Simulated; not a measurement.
# CdGa2Te4: a trial structure relaxed, part 3 of 4

Aim: relax CdGa2Te4 from this start, structure reported for this formula (I-4, No. 82), and see where it ends.

DFT PBE, scalar-relativistic, plane waves, PAW. Earlier steps stand in the parts before.

## (4) Relaxing cell and atoms

input.yaml

```yaml
crystal:
  lattice:
    - [-3.1352292256, 3.1352292256, 6.0096595115]
    - [3.1352292256, -3.1352292256, 6.0096595115]
    - [3.1352292256, 3.1352292256, -6.0096595115]
  atoms:
    - { symbol: Cd, position: [0.0, 0.0, 0.0] }
    - { symbol: Ga, position: [0.75, 0.25, 0.5] }
    - { symbol: Ga, position: [0.5, 0.5, 0.0] }
    - { symbol: Te, position: [0.3912371067, 0.4118151452, 0.527393241] }
    - { symbol: Te, position: [0.5881848548, 0.1155780958, 0.9794219614] }
    - { symbol: Te, position: [0.8844219042, 0.8638438656, 0.472606759] }
    - { symbol: Te, position: [0.1361561344, 0.6087628933, 0.0205780386] }
basis:
  ecutwfc: 420
kpoints:
  mp_grid: { grid: [6, 6, 6] }
hamiltonian:
  xc: pbe
scf:
  occupations: { method: gaussian, width: 0.02 }
output:
  forces: true
  stress: true
  eigenvalues: true
relax:
  adjacent_minimum: "off"
  f_tol: 0.01
  max_steps: 80
  cell: { stress_tol: 0.05 }
```

On the command line:

```
dft run input.yaml --threads 1 --pin off --max-ram 2560MiB --backend cpu --events-out ev --progress --plain --runs-dir out
```

Output:

```text
Warning: RAYON_NUM_THREADS=1 ignored (pool sized by the plan → 1); use --threads N
Engine: dft, aarch64-unknown-linux-gnu
Pseudopotentials: kind: paw
Pseudopotential: Cd, paw, valence charge 20, recommended cutoff 420 eV (normal), Cd.paw
Pseudopotential: Ga, paw, valence charge 13, recommended cutoff 420 eV (normal), Ga.paw
Pseudopotential: Te, paw, valence charge 16, recommended cutoff 420 eV (normal), Te.paw
Functional definition: PBE
  parameter kappa = 0.804
  parameter beta = 0.06672455060314922
  exchange = pbe_x(kappa = kappa, mu = beta*pi^2/3)
  correlation = pbe_c(beta = beta)
Crystal: 7 atoms, lattice volume = 236.292 Å³
Basis set: ecut = 420 eV, 4637 PW (Γ), exchange–correlation on 100×100×100 points (8 copies of the dense FFT grid, shifted against one another)
Bands: 66, of which v1, the nominal top of the filled ones, is band 55 counted from 1 (54 counted from 0)
Symmetry: 4 space group operations
Space group: I-4 (ITA 82), of the structure as read, at distance tolerance 6.2e-5 Å
k-points: 36 of 216 (time reversal used)
Non-local potential: Cd, projectors of the file, l = 0: 3, l = 1: 2, l = 2: 2, l = 3: 1
Non-local potential: Ga, projectors of the file, l = 0: 2, l = 1: 2, l = 2: 3, l = 3: 1
Non-local potential: Te, projectors of the file, l = 0: 2, l = 1: 2, l = 2: 2, l = 3: 2
PAW form: soft (Blöchl's): semilocal exchange-correlation on the pseudo side does not see the compensation charge
PAW one-centre angular grid: Cd, 590 points (default); XC on 64 Gauss nodes
PAW one-centre angular grid: Ga, 590 points (default); XC on 64 Gauss nodes
PAW one-centre angular grid: Te, 590 points (default); XC on 64 Gauss nodes
Initial density: superposition of atomic densities (neutral atoms: chi_scale 0, normalization atom), corrected by the library's trained network
Initial wavefunctions: pseudopotential atomic-orbital guess
Functional: x = pbe(κ = 0.804, μ = 0.2195149727645171), c = pbe(β = 0.06672455060314922)
SCF iter   1: F=—  HF=-43743.001580 eV  |F-HF|=—  |Δ(HF+E_count)|=         —  Δρ=8.00e-4  dr2=1.95e-3  ethr=1.77e-3  ⟨swp⟩=6.3  Hψ=8706  notcnv=0  defer=17
preconditioner: auto → Resta (q_TF=auto, 2.402 Å⁻¹)  ε∞=3.4  [insulator: Δε(μ)=1.049 eV  Ē_g=12.402 eV  σ=0.020 eV  W_gap=1.00  n_scr=60 (ndim 8)  ℏωp=19.0 eV  f_vac=0.111  D(μ)=0.00/eV (n_scr^D=0)  ε∞_Penn≈3.4]
SCF iter   2: F=—  HF=-43743.002874 eV  |F-HF|=—  |Δ(HF+E_count)|=   1.29e-3  Δρ=4.58e-4  dr2=5.07e-4  ethr=1.78e-6  ⟨swp⟩=3.5  Hψ=5831  notcnv=0  defer=155
SCF iter   3: F=—  HF=-43743.003276 eV  |F-HF|=—  |Δ(HF+E_count)|=   4.02e-4  Δρ=1.61e-4  dr2=6.28e-5  ethr=4.61e-7  ⟨swp⟩=2.0  Hψ=3337  notcnv=0  defer=155
SCF iter   4: F=—  HF=-43743.003341 eV  |F-HF|=—  |Δ(HF+E_count)|=   6.53e-5  Δρ=5.96e-5  dr2=1.59e-5  ethr=5.71e-8  ⟨swp⟩=2.0  Hψ=3337  notcnv=0  defer=155
SCF iter   5: F=—  HF=-43743.003349 eV  |F-HF|=—  |Δ(HF+E_count)|=   7.99e-6  Δρ=3.39e-5  dr2=2.93e-6  ethr=1.44e-8  ⟨swp⟩=2.0  Hψ=3337  notcnv=0  defer=155
SCF iter   6: F=—  HF=-43743.003351 eV  |F-HF|=—  |Δ(HF+E_count)|=   1.64e-6  Δρ=1.11e-5  dr2=3.37e-7  ethr=2.67e-9  ⟨swp⟩=2.0  Hψ=3337  notcnv=0  defer=155
SCF iter   7: F=-43743.003351 eV  HF=-43743.003351 eV  |F-HF|=2.34e-8  |Δ(HF+E_count)|=   4.05e-7  Δρ=4.09e-6  dr2=3.71e-8  ethr=9.09e-11  ⟨swp⟩=11.2  Hψ=10695  notcnv=0
SCF 1 converged in 7 iterations: F = -43743.003351 eV  dr2 = 3.71e-8
relax step   1: F+E_penalty+E_count = -43743.00335116 eV  Δ(F+E_penalty+E_count) = +0.000e0 eV  max|allowed force component| = 1.469e-2 eV/Å  Δτ_max = 0.0000 Å  P = -0.017 GPa  Ω = 236.292 Å³  (7 SCF iters, dr2 threshold 1.00e-7 eV, accepted)
Crystal: 7 atoms, lattice volume = 235.361 Å³
Basis set: ecut = 420 eV, 4621 PW (Γ), exchange–correlation on 100×100×100 points (8 copies of the dense FFT grid, shifted against one another)
Initial density: handed on by an earlier stage of this run
Initial wavefunctions: those handed on with the density
iter 1 solved again at ethr=4.79e-7 eV; its pass at ethr=3.10e-3 eV (dr2=5.27e-4 eV) is discarded
SCF iter   1: F=—  HF=-43743.003590 eV  |F-HF|=—  |Δ(HF+E_count)|=         —  Δρ=4.54e-4  dr2=5.49e-4  ethr=4.79e-7  ⟨swp⟩=2.8  Hψ=9936  notcnv=0
preconditioner: auto → Resta (q_TF=auto, 2.403 Å⁻¹)  ε∞=3.4  [insulator: Δε(μ)=1.049 eV  Ē_g=12.402 eV  σ=0.020 eV  W_gap=1.00  n_scr=60 (ndim 8)  ℏωp=19.1 eV  f_vac=0.106  D(μ)=0.00/eV (n_scr^D=0)  ε∞_Penn≈3.4]
SCF iter   2: F=—  HF=-43743.003477 eV  |F-HF|=—  |Δ(HF+E_count)|=   1.12e-4  Δρ=2.17e-4  dr2=8.63e-5  ethr=4.79e-7  ⟨swp⟩=2.0  Hψ=3824  notcnv=0
SCF iter   3: F=—  HF=-43743.003463 eV  |F-HF|=—  |Δ(HF+E_count)|=   1.47e-5  Δρ=6.71e-5  dr2=8.68e-6  ethr=7.84e-8  ⟨swp⟩=2.0  Hψ=3244  notcnv=0
SCF iter   4: F=—  HF=-43743.003491 eV  |F-HF|=—  |Δ(HF+E_count)|=   2.83e-5  Δρ=2.52e-5  dr2=1.27e-6  ethr=7.89e-9  ⟨swp⟩=2.0  Hψ=3492  notcnv=0
SCF iter   5: F=—  HF=-43743.003490 eV  |F-HF|=—  |Δ(HF+E_count)|=   6.39e-7  Δρ=8.05e-6  dr2=1.64e-7  ethr=1.15e-9  ⟨swp⟩=2.0  Hψ=3488  notcnv=0
SCF iter   6: F=—  HF=-43743.003490 eV  |F-HF|=—  |Δ(HF+E_count)|=   1.34e-7  Δρ=2.57e-6  dr2=1.73e-8  ethr=1.49e-10  ⟨swp⟩=2.0  Hψ=3442  notcnv=0
SCF iter   7: F=-43743.003490 eV  HF=-43743.003490 eV  |F-HF|=1.73e-9  |Δ(HF+E_count)|=   1.47e-8  Δρ=1.01e-6  dr2=2.39e-9  ethr=1.23e-11  ⟨swp⟩=4.4  Hψ=7505  notcnv=0
SCF 2 converged in 7 iterations: F = -43743.003490 eV  dr2 = 2.39e-9
relax step   2: F+E_penalty+E_count = -43743.00349031 eV  Δ(F+E_penalty+E_count) = -1.392e-4 eV  max|allowed force component| = 1.367e-2 eV/Å  Δτ_max = 0.0118 Å  P = -0.003 GPa  Ω = 235.361 Å³  energy of the carried Pulay correction = +1.741e-4 eV  (7 SCF iters, dr2 threshold 1.35e-8 eV, rejected (line search))
Crystal: 7 atoms, lattice volume = 235.790 Å³
iter 1 solved again at ethr=1.43e-7 eV; its pass at ethr=3.10e-3 eV (dr2=1.57e-4 eV) is discarded
SCF iter   1: F=—  HF=-43743.003621 eV  |F-HF|=—  |Δ(HF+E_count)|=         —  Δρ=2.46e-4  dr2=1.62e-4  ethr=1.43e-7  ⟨swp⟩=2.9  Hψ=9734  notcnv=0
preconditioner: auto → Resta (q_TF=auto, 2.403 Å⁻¹)  ε∞=3.4  [insulator: Δε(μ)=1.056 eV  Ē_g=12.401 eV  σ=0.020 eV  W_gap=1.00  n_scr=60 (ndim 8)  ℏωp=19.0 eV  f_vac=0.108  D(μ)=0.00/eV (n_scr^D=0)  ε∞_Penn≈3.4]
SCF iter   2: F=—  HF=-43743.003609 eV  |F-HF|=—  |Δ(HF+E_count)|=   1.17e-5  Δρ=1.18e-4  dr2=2.57e-5  ethr=1.43e-7  ⟨swp⟩=2.0  Hψ=3696  notcnv=0
SCF iter   3: F=—  HF=-43743.003585 eV  |F-HF|=—  |Δ(HF+E_count)|=   2.42e-5  Δρ=3.62e-5  dr2=2.54e-6  ethr=2.34e-8  ⟨swp⟩=3.0  Hψ=4212  notcnv=0
SCF iter   4: F=—  HF=-43743.003635 eV  |F-HF|=—  |Δ(HF+E_count)|=   5.03e-5  Δρ=1.37e-5  dr2=3.63e-7  ethr=2.31e-9  ⟨swp⟩=2.0  Hψ=3492  notcnv=0
SCF iter   5: F=—  HF=-43743.003635 eV  |F-HF|=—  |Δ(HF+E_count)|=   1.90e-7  Δρ=4.32e-6  dr2=4.54e-8  ethr=3.30e-10  ⟨swp⟩=2.0  Hψ=3487  notcnv=0
SCF iter   6: F=—  HF=-43743.003635 eV  |F-HF|=—  |Δ(HF+E_count)|=   3.53e-8  Δρ=1.54e-6  dr2=5.70e-9  ethr=4.13e-11  ⟨swp⟩=2.0  Hψ=3456  notcnv=0
SCF iter   7: F=—  HF=-43743.003635 eV  |F-HF|=—  |Δ(HF+E_count)|=   3.86e-9  Δρ=5.11e-7  dr2=6.65e-10  ethr=5.18e-12  ⟨swp⟩=2.0  Hψ=4356  notcnv=0
SCF iter   8: F=-43743.003635 eV  HF=-43743.003635 eV  |F-HF|=7.28e-11  |Δ(HF+E_count)|=  7.71e-10  Δρ=1.38e-7  dr2=5.56e-11  ethr=1.00e-12  ⟨swp⟩=3.3  Hψ=8763  notcnv=0
SCF 3 converged in 8 iterations: F = -43743.003635 eV  dr2 = 5.56e-11
relax step   3: F+E_penalty+E_count = -43743.00363477 eV  Δ(F+E_penalty+E_count) = -2.836e-4 eV  max|allowed force component| = 1.937e-3 eV/Å  Δτ_max = 0.0055 Å  P = +0.002 GPa  Ω = 235.790 Å³  energy of the carried Pulay correction = +9.366e-5 eV  (8 SCF iters, accepted)
Initial wavefunctions: pseudopotential atomic-orbital guess (no wavefunctions were taken with the density)
iter 1 solved again at ethr=2.31e-7 eV; its pass at ethr=3.10e-3 eV (dr2=2.54e-4 eV) is discarded
SCF iter   1: F=—  HF=-43743.003514 eV  |F-HF|=—  |Δ(HF+E_count)|=         —  Δρ=2.69e-6  dr2=4.07e-9  ethr=2.31e-7  ⟨swp⟩=4.0  Hψ=15489  notcnv=0
eigensolver tolerance schedule: the retry pair's looser diagonalisation over-reported the residual by 62544.42 of it (diagonalisation noise at an unbounded share of the residual, at the tolerance the schedule requests for it); recorded, not acted on — ethr = c·dr2/N_el stays at c = 1.0e-1
preconditioner: auto → Resta (q_TF=auto, 2.403 Å⁻¹)  ε∞=3.4  [insulator: Δε(μ)=1.054 eV  Ē_g=12.402 eV  σ=0.020 eV  W_gap=1.00  n_scr=60 (ndim 8)  ℏωp=19.0 eV  f_vac=0.108  D(μ)=0.00/eV (n_scr^D=0)  ε∞_Penn≈3.4]
SCF iter   2: F=—  HF=-43743.003546 eV  |F-HF|=—  |Δ(HF+E_count)|=   3.21e-5  Δρ=1.56e-6  dr2=1.91e-9  ethr=3.70e-12  ⟨swp⟩=4.0  Hψ=6844  notcnv=0
SCF iter   3: F=—  HF=-43743.003546 eV  |F-HF|=—  |Δ(HF+E_count)|=  9.75e-10  Δρ=4.46e-7  dr2=3.03e-10  ethr=1.73e-12  ⟨swp⟩=2.0  Hψ=4320  notcnv=0
SCF iter   4: F=-43743.003546 eV  HF=-43743.003546 eV  |F-HF|=3.64e-11  |Δ(HF+E_count)|=  1.02e-10  Δρ=1.65e-7  dr2=4.22e-11  ethr=1.00e-12  ⟨swp⟩=4.1  Hψ=8814  notcnv=0
SCF 4 converged in 4 iterations: F = -43743.003546 eV  dr2 = 4.22e-11
relax step   4: F+E_penalty+E_count = -43743.00354587 eV  Δ(F+E_penalty+E_count) = +8.890e-5 eV  max|allowed force component| = 1.939e-3 eV/Å  Δτ_max = 0.0000 Å  P = +0.002 GPa  Ω = 235.790 Å³  stress off target by 4.25e-3 GPa  SCF on the basis re-selected at this cell (its energy is not comparable with the rows above)  (4 SCF iters)
basis re-selected at this cell: Δ(F+E_penalty+E_count) = +8.890e-5 eV, ΔP = +0.000 GPa vs the last step (what re-selecting the basis moved, of the pressure what is left beyond the Pulay correction that the steps carried, after the strain that the cell walked since its last selection, with what the two solves' SCF thresholds leave and, on support functions, any second-order correction that the steps lacked; it is no measure of the basis error at this ecutwfc). This SCF's stress stands 4.25e-3 GPa from its target on what of the cell is left free (relax.cell.stress_tol is 5.00e-2 GPa) and its largest allowed force component is 1.94e-3 eV/Å (relax.f_tol is 1.00e-2 eV/Å): within both
SCF converged after 4 iterations
Free energy (F): -43743.003546 eV
Harris-Foulkes:  -43743.003546 eV  (|F-HF|=3.64e-11)
Internal energy: -43743.003546 eV  (E = F + TS)
E sigma→0 (E₀):  -43743.003546 eV
Fermi energy:    6.979129 eV
--- Per-component energies (eV) ---
  E_band       = -1833.419086
  E_kinetic    = 1453.953048
  E_local      = -14329.856856  (includes V_loc(G=0)·N_el)
  E_nonlocal   = -357.362163
  E_hartree    = 7517.662048
  E_xc         = -809.057642
  E_vxc        = -749.969127  (∫ρ·V_xc dr)
  E_paw        = -26711.935330  (= ΣΔE_a)
  E_vpaw       = -2885.508022  (= ΣTr[D̂ρ^β])
  E_aug_tail   = -0.000985  (compensation charges beyond the density's cutoff)
  E_ewald      = -10506.405665
  E_smearing   = -0.000000  (= −TS)
  E_closure    = 0.000000  (closes the sum)
  Σ components = -43743.003546   (vs F -43743.003546, Δ=0.00e0)
--- Forces (eV/Å), atoms counted from 1 ---
  atom   1  Cd     0.00000000    -0.00000000     0.00000000
  atom   2  Ga    -0.00000000    -0.00000000     0.00000000
  atom   3  Ga     0.00000000     0.00000000     0.00000000
  atom   4  Te    -0.00056040     0.00029212     0.00193922
  atom   5  Te     0.00029212     0.00056040    -0.00193922
  atom   6  Te     0.00056040    -0.00029212     0.00193922
  atom   7  Te    -0.00029212    -0.00056040    -0.00193922
  max |Σ_I F_I| component: 1.95e-17 eV/Å
--- Stress (GPa, compression-positive) ---
        0.000477      -0.000000      -0.000000
        0.000000       0.000477      -0.000000
       -0.000000      -0.000000       0.004250
  P = ⅓ Tr σ = 0.0017 GPa (0.017 kbar)
--- Band table (eV; the first three rows and the last of 36) ---
  k-point 0: bands = ["-95.6178", "-56.6879", "-56.6738", "-56.6738", "-29.7007", "-29.7006", "-29.7004", "-29.7004", "-29.6998", "-29.6997", "-29.6987", "-29.6987", "-29.6297", "-29.6290", "-29.6290", "-29.6290", "-29.5980", "-29.5976", "-29.5972", "-29.5972", "-29.5834", "-29.5829", "-29.5828", "-29.5828", "-8.2537", "-8.2347", "-8.2347", "-8.1921", "-8.1921", "-8.1897", "-8.1846", "-8.1770", "-8.1498", "-8.1462", "-5.1195", "-3.7849", "-3.7849", "-3.7164", "-1.5453", "-1.5155", "-1.4657", "-1.4657", "-1.4639", "0.0545", "1.4998", "3.2153", "3.3166", "3.6213", "3.6213", "4.2319", "4.7746", "4.7746", "6.3263", "6.4520", "6.4520", "7.5060", "8.3076", "8.9734", "10.1510", "10.3812", "10.3812", "10.5883", "11.4612", "11.4612", "12.6251", "12.6581"]
  k-point 1: bands = ["-95.6178", "-56.6879", "-56.6738", "-56.6738", "-29.7006", "-29.7006", "-29.7004", "-29.7003", "-29.6997", "-29.6997", "-29.6988", "-29.6988", "-29.6296", "-29.6291", "-29.6291", "-29.6290", "-29.5980", "-29.5976", "-29.5972", "-29.5972", "-29.5833", "-29.5829", "-29.5828", "-29.5828", "-8.2549", "-8.2337", "-8.2326", "-8.1954", "-8.1942", "-8.1877", "-8.1844", "-8.1767", "-8.1498", "-8.1461", "-5.0023", "-3.8830", "-3.8543", "-3.7262", "-1.5400", "-1.5157", "-1.5127", "-1.4745", "-1.4574", "0.1699", "1.4705", "3.0123", "3.4065", "3.6211", "3.9667", "4.2345", "4.8739", "5.0115", "5.4141", "6.0581", "6.3842", "8.2998", "8.5576", "9.5297", "9.7212", "10.4133", "10.6700", "10.9155", "11.1255", "11.5112", "12.2191", "12.8428"]
  k-point 2: bands = ["-95.6178", "-56.6879", "-56.6738", "-56.6738", "-29.7006", "-29.7005", "-29.7003", "-29.7001", "-29.6998", "-29.6995", "-29.6991", "-29.6990", "-29.6295", "-29.6292", "-29.6291", "-29.6290", "-29.5979", "-29.5975", "-29.5973", "-29.5972", "-29.5832", "-29.5830", "-29.5828", "-29.5828", "-8.2573", "-8.2315", "-8.2272", "-8.2018", "-8.1975", "-8.1861", "-8.1840", "-8.1762", "-8.1498", "-8.1458", "-4.6983", "-4.0895", "-3.9615", "-3.8135", "-1.5612", "-1.5303", "-1.5089", "-1.4937", "-1.4659", "0.4154", "1.1921", "2.6085", "3.3814", "3.8347", "4.4356", "4.6335", "4.9191", "5.1788", "5.3841", "5.8489", "6.1928", "8.3135", "8.5136", "9.1899", "10.3780", "10.6348", "10.7620", "10.9455", "11.2526", "11.8947", "12.1112", "12.3192"]
  k-point 35: bands = ["-95.6178", "-56.6879", "-56.6738", "-56.6738", "-29.7009", "-29.7009", "-29.7003", "-29.7003", "-29.6998", "-29.6992", "-29.6988", "-29.6988", "-29.6297", "-29.6290", "-29.6290", "-29.6290", "-29.5982", "-29.5975", "-29.5972", "-29.5972", "-29.5836", "-29.5828", "-29.5828", "-29.5827", "-8.2498", "-8.2366", "-8.2366", "-8.1939", "-8.1896", "-8.1896", "-8.1869", "-8.1764", "-8.1494", "-8.1464", "-4.6189", "-4.4230", "-3.7938", "-3.7938", "-1.5939", "-1.5328", "-1.5122", "-1.4918", "-1.4918", "0.8131", "0.9893", "3.1789", "4.0622", "4.0622", "4.1345", "4.8935", "4.9093", "5.1961", "5.1961", "5.6146", "5.6146", "7.8437", "7.9521", "8.9144", "8.9144", "9.0105", "9.6387", "10.4722", "11.5619", "12.4532", "12.4532", "13.0861"]
--- Relaxed structure (3 steps of the walk, 2 accepted, 1 SCFs on fresh bases) ---
  F+E_penalty+E_count = -43743.00354587 eV   max|allowed force component| = 1.939e-3 eV/Å   (the final SCF, on the basis selected at the relaxed cell)
  cell:  # Å, volume = 235.7904 Å³
    - [-3.1333756126323604, 3.1333756126323604, 6.004007752885193]
    - [3.1333756126323604, -3.1333756126323604, 6.004007752885193]
    - [3.1333756126323604, 3.1333756126323604, -6.004007752885193]
  atoms:
    - { symbol: Cd, position: [2.1663764905588064e-17, -2.80512534238242e-17, -9.880363666947278e-21] }
    - { symbol: Ga, position: [0.75, 0.25, 0.5] }
    - { symbol: Ga, position: [0.5, 0.5, 8.71020990369579e-21] }
    - { symbol: Te, position: [0.39086302357843156, 0.41261725657119874, 0.527562978244281] }
    - { symbol: Te, position: [0.5873827434288014, 0.1149457216730824, 0.9782457670072329] }
    - { symbol: Te, position: [0.8850542783269179, 0.8633000453341505, 0.472437021755719] }
    - { symbol: Te, position: [0.1366999546658497, 0.6091369764215686, 0.021754232992767325] }
```

It took 3.8 min on 1 thread of Arm Neoverse V2, shared host; peak memory 0.73 GiB.

Relaxation path:

| step | E - E(step 1) (eV/cell) | largest force component (eV/Å) | pressure (GPa) | volume (Å³) |
| --- | --- | --- | --- | --- |
| 1 | 0.0000 | 0.0147 | -0.02 | 236.29 |
| 2 | -0.0001 | 0.0137 | 0.00 | 235.36 |
| 3 | -0.0003 | 0.0019 | 0.00 | 235.79 |
| 4 | -0.0002 | 0.0019 | 0.00 | 235.79 |

Step 1 is the start. Step 4 repeats the geometry before it on a plane-wave basis chosen anew for that cell, so its energy need not be comparable with the rows above. Step 2 was tried and not accepted.

Lengths and angles in the start's conventional setting:

|  | before | after | change |
| --- | --- | --- | --- |
| a (Å) | 6.270 | 6.267 | -0.1 % |
| b (Å) | 6.270 | 6.267 | -0.1 % |
| c (Å) | 12.019 | 12.008 | -0.1 % |
| volume (Å³/atom) | 33.76 | 33.68 | -0.2 % |
| shortest distance (Å) | 2.673 | 2.671 | -0.1 % |
| space group (0.01 Å) | I-4 | I-4 | same |

Forces and stress were held to the start's 4 operations: a distortion of lower symmetry was not tested.

[end of part 3 of 4]
